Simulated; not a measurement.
# TiAl3: debugging inputs

This session on TiAl3 sets out to alter the input in ways that users do by mistake, and trace each outcome to its cause.

Method: DFT PBEsol, scalar-relativistic, plane waves, PAW.

1 further run of the same task is left out (it didn't finish). Runs told in other sessions of the task aren't counted.

## Step 1: Starting point

It takes space group Pmm2 (No. 25, orthorhombic). The conventional cell has a = 2.840 Å, b = 4.681 Å, c = 4.901 Å, α = 90.00°, β = 90.00°, γ = 90.00°. Around Ti (site symmetry mm2) lie 10 Al at 2.83 to 2.85 Å and 2 Ti at 2.84 Å. Al (site symmetry mm2) has 4 Ti at 2.83 to 2.84 Å and 8 Al at 2.84 to 2.86 Å in its first shell of neighbours. Al (site symmetry mm2) has 8 Al at 2.81 to 2.86 Å and 4 Ti at 2.85 Å in its first shell of neighbours. Al (site symmetry mm2) has 10 Al at 2.81 to 2.86 Å and 2 Ti at 2.85 Å in its first shell of neighbours.

Coordinates:

```
Ti Al
1.0
     2.83968    0.00000    0.00000
     0.00000    4.68126    0.00000
     0.00000    0.00000    4.90074
Ti Al
1 3
Direct
  0.00000 0.50000 0.16592
  0.50000 0.50000 0.66727
  0.50000 0.00000 0.33091
  0.00000 0.00000 0.83590
```

Source of the structure: the Materials Project (structure only). It is taken as it stands there.

## Step 2: The base run, which the others are set against

The input, input.yaml:

```yaml
crystal:
  lattice:
    - [2.839677, 0.0, 0.0]
    - [0.0, 4.681264, 0.0]
    - [0.0, 0.0, 4.900742]
  atoms:
    - { symbol: Ti, position: [0.0, 0.5, 0.165916] }
    - { symbol: Al, position: [0.5, 0.5, 0.667271] }
    - { symbol: Al, position: [0.5, 0.0, 0.330912] }
    - { symbol: Al, position: [0.0, 0.0, 0.8359] }
basis:
  ecutwfc: 420
kpoints:
  mp_grid: { grid: [14, 10, 10] }
hamiltonian:
  xc: pbesol
scf:
  occupations: { method: gaussian, width: 0.1 }
output:
  forces: true
  stress: true
  eigenvalues: true
  populations: true
  write_density: true
  write_potential: true
  elf: true
  volumetric_format: npy
```

Its results, from an earlier run: -1012.1261 eV/atom at zero smearing, pressure -2.44 GPa, largest force 0.048 eV/Å, no gap on the mesh, in 6 SCF cycles and 26 s.

Besides its fault, a trial may differ from the base in small things (no populations, a cap on cycles, a coarser mesh, a wider smearing) that keep it short.

## Step 3: Trial 1: an altered input

The input, input.yaml:

```yaml
crystal:
  lattice:
    - [1.5026917558, 0.0, 0.0]
    - [0.0, 2.4772172397, 0.0]
    - [0.0, 0.0, 2.5933599493]
  atoms:
    - { symbol: Ti, position: [0.0, 0.5, 0.165916] }
    - { symbol: Al, position: [0.5, 0.5, 0.667271] }
    - { symbol: Al, position: [0.5, 0.0, 0.330912] }
    - { symbol: Al, position: [0.0, 0.0, 0.8359] }
basis:
  ecutwfc: 420
kpoints:
  mp_grid: { grid: [14, 10, 10] }
hamiltonian:
  xc: pbesol
scf:
  occupations: { method: gaussian, width: 0.1 }
  max_iter: 90
output:
  forces: true
  stress: true
  eigenvalues: true
```

Started as:

```console
$ dft run input.yaml --threads 1 --pin off --max-ram 2560MiB --backend cpu --events-out ev --progress --plain --runs-dir out
```

Log:

```text
Warning: RAYON_NUM_THREADS=1 ignored (pool sized by the plan → 1); use --threads N
Engine: dft, x86_64-unknown-linux-gnu
Pseudopotentials: kind: paw
Pseudopotential: Ti, paw, valence charge 12, recommended cutoff 420 eV (normal), Ti.paw
Pseudopotential: Al, paw, valence charge 3, recommended cutoff 420 eV (normal), Al.paw
Functional definition: PBEsol
  exchange = pbesol_x
  correlation = pbesol_c
Crystal: 4 atoms, lattice volume = 9.654 Å³
Basis set: ecut = 420 eV, 189 PW (Γ), exchange–correlation on 24×36×36 points (8 copies of the dense FFT grid, shifted against one another)
Bands: 15, of which v1, the nominal top of the filled ones, is band 11 counted from 1 (10 counted from 0)
Symmetry: 4 space group operations
Space group: Pmm2 (ITA 25), of the structure as read, at distance tolerance 2.1e-5 Å
k-points: 288 of 1400 (time reversal used)
Non-local potential: Ti, projectors of the file, l = 0: 3, l = 1: 2, l = 2: 3, l = 3: 1
Non-local potential: Al, projectors of the file, l = 0: 2, l = 1: 2, l = 2: 1
PAW form: soft (Blöchl's): semilocal exchange-correlation on the pseudo side does not see the compensation charge
PAW frozen core: Ti, regenerated for the run's functional, and the local potential with it (the file was generated under x = pbe(κ = 0.804, μ = 0.2195149727645171), c = pbe(β = 0.06672455060314922))
PAW frozen core: Al, regenerated for the run's functional, and the local potential with it (the file was generated under x = pbe(κ = 0.804, μ = 0.2195149727645171), c = pbe(β = 0.06672455060314922))
PAW one-centre angular grid: Ti, 590 points (default); XC on 64 Gauss nodes
PAW one-centre angular grid: Al, 110 points (default); XC on 64 Gauss nodes
Initial density: superposition of atomic densities (neutral atoms: chi_scale 0, normalization atom), corrected by the library's trained network
Initial wavefunctions: pseudopotential atomic-orbital guess
Functional: x = pbesol(κ = 0.804, μ = 0.12345679012345678), c = pbesol(β = 0.046)
SCF iter   1: F=—  HF=-3928.943448 eV  |F-HF|=—  |Δ(HF+E_count)|=         —  Δρ=1.74e0  dr2=3.21e2  ethr=1.77e-3  ⟨swp⟩=28.5  Hψ=87062  notcnv=0  defer=2
preconditioner: auto → none  [metal: Δε(μ)=0.024 eV  Ē_g=28.029 eV  σ=0.100 eV  W_gap=0.13  n_scr=4 (ndim 8)  ℏωp=54.8 eV  f_vac=0.001  D(μ)=0.61/eV (n_scr^D=4)  sad-step TF]
SCF iter   2: F=—  HF=-3876.707678 eV  |F-HF|=—  |Δ(HF+E_count)|=    5.22e1  Δρ=1.14e0  dr2=1.48e2  ethr=1.77e-3  ⟨swp⟩=14.2  Hψ=30685  notcnv=0  defer=327
SCF iter   3: F=—  HF=-3834.518520 eV  |F-HF|=—  |Δ(HF+E_count)|=    4.22e1  Δρ=2.98e-1  dr2=6.34e0  ethr=1.77e-3  ⟨swp⟩=17.1  Hψ=42154  notcnv=0  defer=245
SCF iter   4: F=—  HF=-3833.240464 eV  |F-HF|=—  |Δ(HF+E_count)|=    1.28e0  Δρ=1.49e-1  dr2=2.47e0  ethr=1.77e-3  ⟨swp⟩=13.0  Hψ=28256  notcnv=0  defer=197
SCF iter   5: F=—  HF=-3832.361290 eV  |F-HF|=—  |Δ(HF+E_count)|=   8.79e-1  Δρ=5.85e-2  dr2=2.85e-1  ethr=1.77e-3  ⟨swp⟩=10.9  Hψ=20748  notcnv=0  defer=158
SCF iter   6: F=—  HF=-3832.282287 eV  |F-HF|=—  |Δ(HF+E_count)|=   7.90e-2  Δρ=1.21e-2  dr2=1.14e-2  ethr=1.36e-3  ⟨swp⟩=7.6  Hψ=13584  notcnv=0  defer=143
SCF iter   7: F=—  HF=-3832.282429 eV  |F-HF|=—  |Δ(HF+E_count)|=   1.42e-4  Δρ=1.90e-3  dr2=3.09e-4  ethr=5.42e-5  ⟨swp⟩=5.9  Hψ=15972  notcnv=0  defer=114
SCF iter   8: F=—  HF=-3832.282564 eV  |F-HF|=—  |Δ(HF+E_count)|=   1.36e-4  Δρ=9.91e-4  dr2=9.28e-5  ethr=1.47e-6  ⟨swp⟩=6.5  Hψ=14580  notcnv=0  defer=112
SCF iter   9: F=—  HF=-3832.282555 eV  |F-HF|=—  |Δ(HF+E_count)|=   9.83e-6  Δρ=1.68e-4  dr2=2.02e-6  ethr=4.42e-7  ⟨swp⟩=4.9  Hψ=10350  notcnv=0  defer=111
SCF iter  10: F=—  HF=-3832.282556 eV  |F-HF|=—  |Δ(HF+E_count)|=   1.22e-6  Δρ=4.64e-5  dr2=1.08e-7  ethr=9.63e-9  ⟨swp⟩=6.9  Hψ=15492  notcnv=0  defer=111
SCF iter  11: F=-3832.282556 eV  HF=-3832.282556 eV  |F-HF|=4.89e-9  |Δ(HF+E_count)|=   7.19e-9  Δρ=9.29e-6  dr2=5.49e-9  ethr=4.76e-10  ⟨swp⟩=36.5  Hψ=88090  notcnv=0
Error: refused after 11 iterations: one_centre_occupation = 2.42e0 (threshold 2.00e0); read on the Al atom at site 1 (counted from 0), in its partial waves of l = 2. The loop had accepted its state. The figure is how many electrons the atom's PAW partial-wave expansion lays in one spin orbital inside its sphere. Of a state that the partial waves describe, at an atom whose sphere does not reach far into another's, it is at most what a level can hold: about one, and more with the corrected tetrahedra; the threshold leaves room over one. Most likely the run has filled a ghost state, a level that the dataset's projectors bind and the atom lacks (a dataset that is sound under one functional can have one under another), or spheres, of atoms or of an atom and its images, overlap so deeply that the expansion counts electrons twice. The SCF's residuals do not see that, and the energy, the forces and the levels can be wrong by many eV: no result is given. To try: another dataset for the element (`hamiltonian.pseudopotentials`: `source: dft` if the run read another table, another `kind`, or another file under `paw`); where atoms stand so close that spheres overlap deeply, one of a smaller sphere or a norm-conserving one, and a check of the cell and the positions; where they do not, in a run that starts from atoms and not from what this one saved, a damped mixing, which may end on a state that leaves the ghost empty: `scf.mixing.preconditioner: none` with `scf.mixing.beta` at its default or smaller; at another step of the mixing, smaller or larger, or under a restart policy an SCF can converge to a state of higher free energy: the input reference at `scf.mixing.restart` says how to compare two converged runs, both of this deck on this dataset (the refused run is not one); this check reads filled levels alone, so hold a damped run's empty levels and gap against another dataset's. If no spheres overlap deeply and the dataset is of this program's library, report it, with the deck
```

Wall time 18 s (1 thread of Intel Xeon Platinum 8488C (Sapphire Rapids), shared host); peak memory 0.36 GiB.

Cause: The fault is lattice vectors converted from bohr twice. Every length is 0.529 of its true value, so the cell is crushed to 15 % of its volume. The cure is the vectors in angstrom.

## Step 4: Trial 2: an altered input

Changes to input.yaml since step 2:

```diff
@@ -13,3 +13,3 @@
 kpoints:
-  mp_grid: { grid: [14, 10, 10] }
+  mp_grid: { grid: [1, 1, 1] }
 hamiltonian:
@@ -22,6 +22 @@
   eigenvalues: true
-  populations: true
-  write_density: true
-  write_potential: true
-  elf: true
-  volumetric_format: npy
```

Started as:

```console
$ dft run input.yaml --threads 1 --pin off --max-ram 2560MiB --backend cpu --events-out ev --progress --plain --runs-dir out
```

Log, cut to the lines that bear on the results:

```text
Warning: RAYON_NUM_THREADS=1 ignored (pool sized by the plan → 1); use --threads N
[...]
Pseudopotentials: kind: paw
Pseudopotential: Ti, paw, valence charge 12, recommended cutoff 420 eV (normal), Ti.paw
Pseudopotential: Al, paw, valence charge 3, recommended cutoff 420 eV (normal), Al.paw
Functional definition: PBEsol
[...]
Crystal: 4 atoms, lattice volume = 65.147 Å³
Basis set: ecut = 420 eV, 1279 PW (Γ), exchange–correlation on 40×64×72 points (8 copies of the dense FFT grid, shifted against one another)
Bands: 15, of which v1, the nominal top of the filled ones, is band 11 counted from 1 (10 counted from 0)
Symmetry: 4 space group operations
Space group: Pmm2 (ITA 25), of the structure as read, at distance tolerance 4.0e-5 Å
k-points: 1
[...]
SCF iter   1: F=—  HF=-4056.174716 eV  |F-HF|=—  |Δ(HF+E_count)|=         —  Δρ=4.18e-2  dr2=1.12e0  ethr=1.77e-3  ⟨swp⟩=7.0  Hψ=90  notcnv=0
[...]
SCF iter   8: F=-4055.855858 eV  HF=-4055.855858 eV  |F-HF|=1.18e-8  |Δ(HF+E_count)|=   2.56e-7  Δρ=7.40e-6  dr2=2.81e-8  ethr=4.76e-10  ⟨swp⟩=4.0  Hψ=69  notcnv=0
[...]
SCF converged after 8 iterations
Free energy (F): -4055.855858 eV
[...]
E sigma→0 (E₀):  -4055.827263 eV
Entropy (-TS):   -0.057189 eV (-14.297 meV/atom)
Fermi energy:    8.711185 eV
[...]
--- Forces (eV/Å), atoms counted from 1 ---
  atom   1  Ti     0.00000000     0.00000000    -0.94759438
  atom   2  Al     0.00000000     0.00000000    -0.39981364
  atom   3  Al     0.00000000     0.00000000     2.92428148
  atom   4  Al     0.00000000     0.00000000    -1.57686380
[...]
--- Stress (GPa, compression-positive) ---
     -101.028494       0.000000       0.000000
        0.000000      33.206359       0.000000
        0.000000       0.000000      34.533815
  P = ⅓ Tr σ = -11.0961 GPa (-110.961 kbar)
--- Band table (eV) ---
  k-point 0: bands = ["-47.2207", "-23.5526", "-23.5195", "-23.5106", "-0.7849", "3.8959", "5.5269", "5.9250", "6.8227", "8.5040", "8.7109", "11.3157", "11.3647", "11.8937", "11.9253"]
```

Wall time 0.66 s (1 thread of Intel Xeon Platinum 8488C (Sapphire Rapids), shared host); peak memory 0.31 GiB.

**Diagnosis.** The run ends without an error, yet its numbers are not those of the crystal and state that were meant. The fault is one k-point for a metal. One point can't sample a Fermi surface. It gives an energy at zero smearing 1.83 eV per atom below the sound run's, a pressure of -11.1 GPa against -2.4 and a largest force of 2.92 eV/Å against 0.05. Remedy: a converged mesh.

## Step 5: Trial 3: an altered input

Changes to input.yaml since step 2:

```diff
@@ -11,3 +11,3 @@
 basis:
-  ecutwfc: 420
+  ecutwfc: 110
 kpoints:
@@ -18,2 +18,3 @@
   occupations: { method: gaussian, width: 0.1 }
+  max_iter: 62
 output:
@@ -22,6 +23 @@
   eigenvalues: true
-  populations: true
-  write_density: true
-  write_potential: true
-  elf: true
-  volumetric_format: npy
```

Started as:

```console
$ dft run input.yaml --threads 1 --pin off --max-ram 2560MiB --backend cpu --events-out ev --progress --plain --runs-dir out
```

Log, cut to the lines that bear on the results:

```text
Warning: basis.ecutwfc = 110 eV is below the records' recommended 420 eV, and the density's cutoff is lower with it unless basis.ecutrho_ratio is high enough to keep the records' density cutoff: compare with a run at a higher cutoff
Warning: RAYON_NUM_THREADS=1 ignored (pool sized by the plan → 1); use --threads N
[...]
Pseudopotentials: kind: paw
Pseudopotential: Ti, paw, valence charge 12, recommended cutoff 420 eV (normal), Ti.paw
Pseudopotential: Al, paw, valence charge 3, recommended cutoff 420 eV (normal), Al.paw
Functional definition: PBEsol
[...]
Crystal: 4 atoms, lattice volume = 65.147 Å³
Basis set: ecut = 110 eV, 185 PW (Γ), exchange–correlation on 20×36×36 points (8 copies of the dense FFT grid, shifted against one another)
Bands: 15, of which v1, the nominal top of the filled ones, is band 11 counted from 1 (10 counted from 0)
Symmetry: 4 space group operations
Space group: Pmm2 (ITA 25), of the structure as read, at distance tolerance 4.0e-5 Å
k-points: 288 of 1400 (time reversal used)
[...]
SCF iter  10: F=-3976.651228 eV  HF=-3976.651228 eV  |F-HF|=3.58e-8  |Δ(HF+E_count)|=   2.09e-7  Δρ=8.05e-6  dr2=5.78e-8  ethr=4.76e-10  ⟨swp⟩=6.1  Hψ=23799  notcnv=0
[...]
SCF converged after 10 iterations
Free energy (F): -3976.651228 eV
[...]
E sigma→0 (E₀):  -3976.645711 eV
Entropy (-TS):   -0.011035 eV (-2.759 meV/atom)
Fermi energy:    10.093242 eV
[...]
--- Forces (eV/Å), atoms counted from 1 ---
  atom   1  Ti     0.00000000     0.00000000    -0.00801433
  atom   2  Al     0.00000000     0.00000000    -0.06212367
  atom   3  Al     0.00000000     0.00000000     0.16263255
  atom   4  Al     0.00000000     0.00000000    -0.09213255
[...]
--- Stress (GPa, compression-positive) ---
       17.473891       0.000000       0.000000
        0.000000      25.985738       0.000000
        0.000000       0.000000      27.442245
  P = ⅓ Tr σ = 23.6340 GPa (236.340 kbar)
--- Band table (eV; the first three rows and the last of 288) ---
  k-point 0: bands = ["-63.6521", "-30.8371", "-29.3727", "-29.2939", "-0.5624", "4.7599", "6.2053", "6.5461", "7.0942", "8.5254", "8.9733", "11.6878", "12.2525", "13.2460", "13.3077"]
[...]
```

Wall time 6.8 s (1 thread of Intel Xeon Platinum 8488C (Sapphire Rapids), shared host); peak memory 0.38 GiB.

**Diagnosis.** The run finishes without an error. The fault is a cutoff far under the potentials' need. The plane waves can't represent the pseudo-wavefunctions. It gives an energy at zero smearing 17.96 eV per atom above the sound run's, a pressure of 23.6 GPa against -2.4 and a largest force of 0.16 eV/Å against 0.05. The cure is the recommended cutoff.

[end of part 1 of 2]
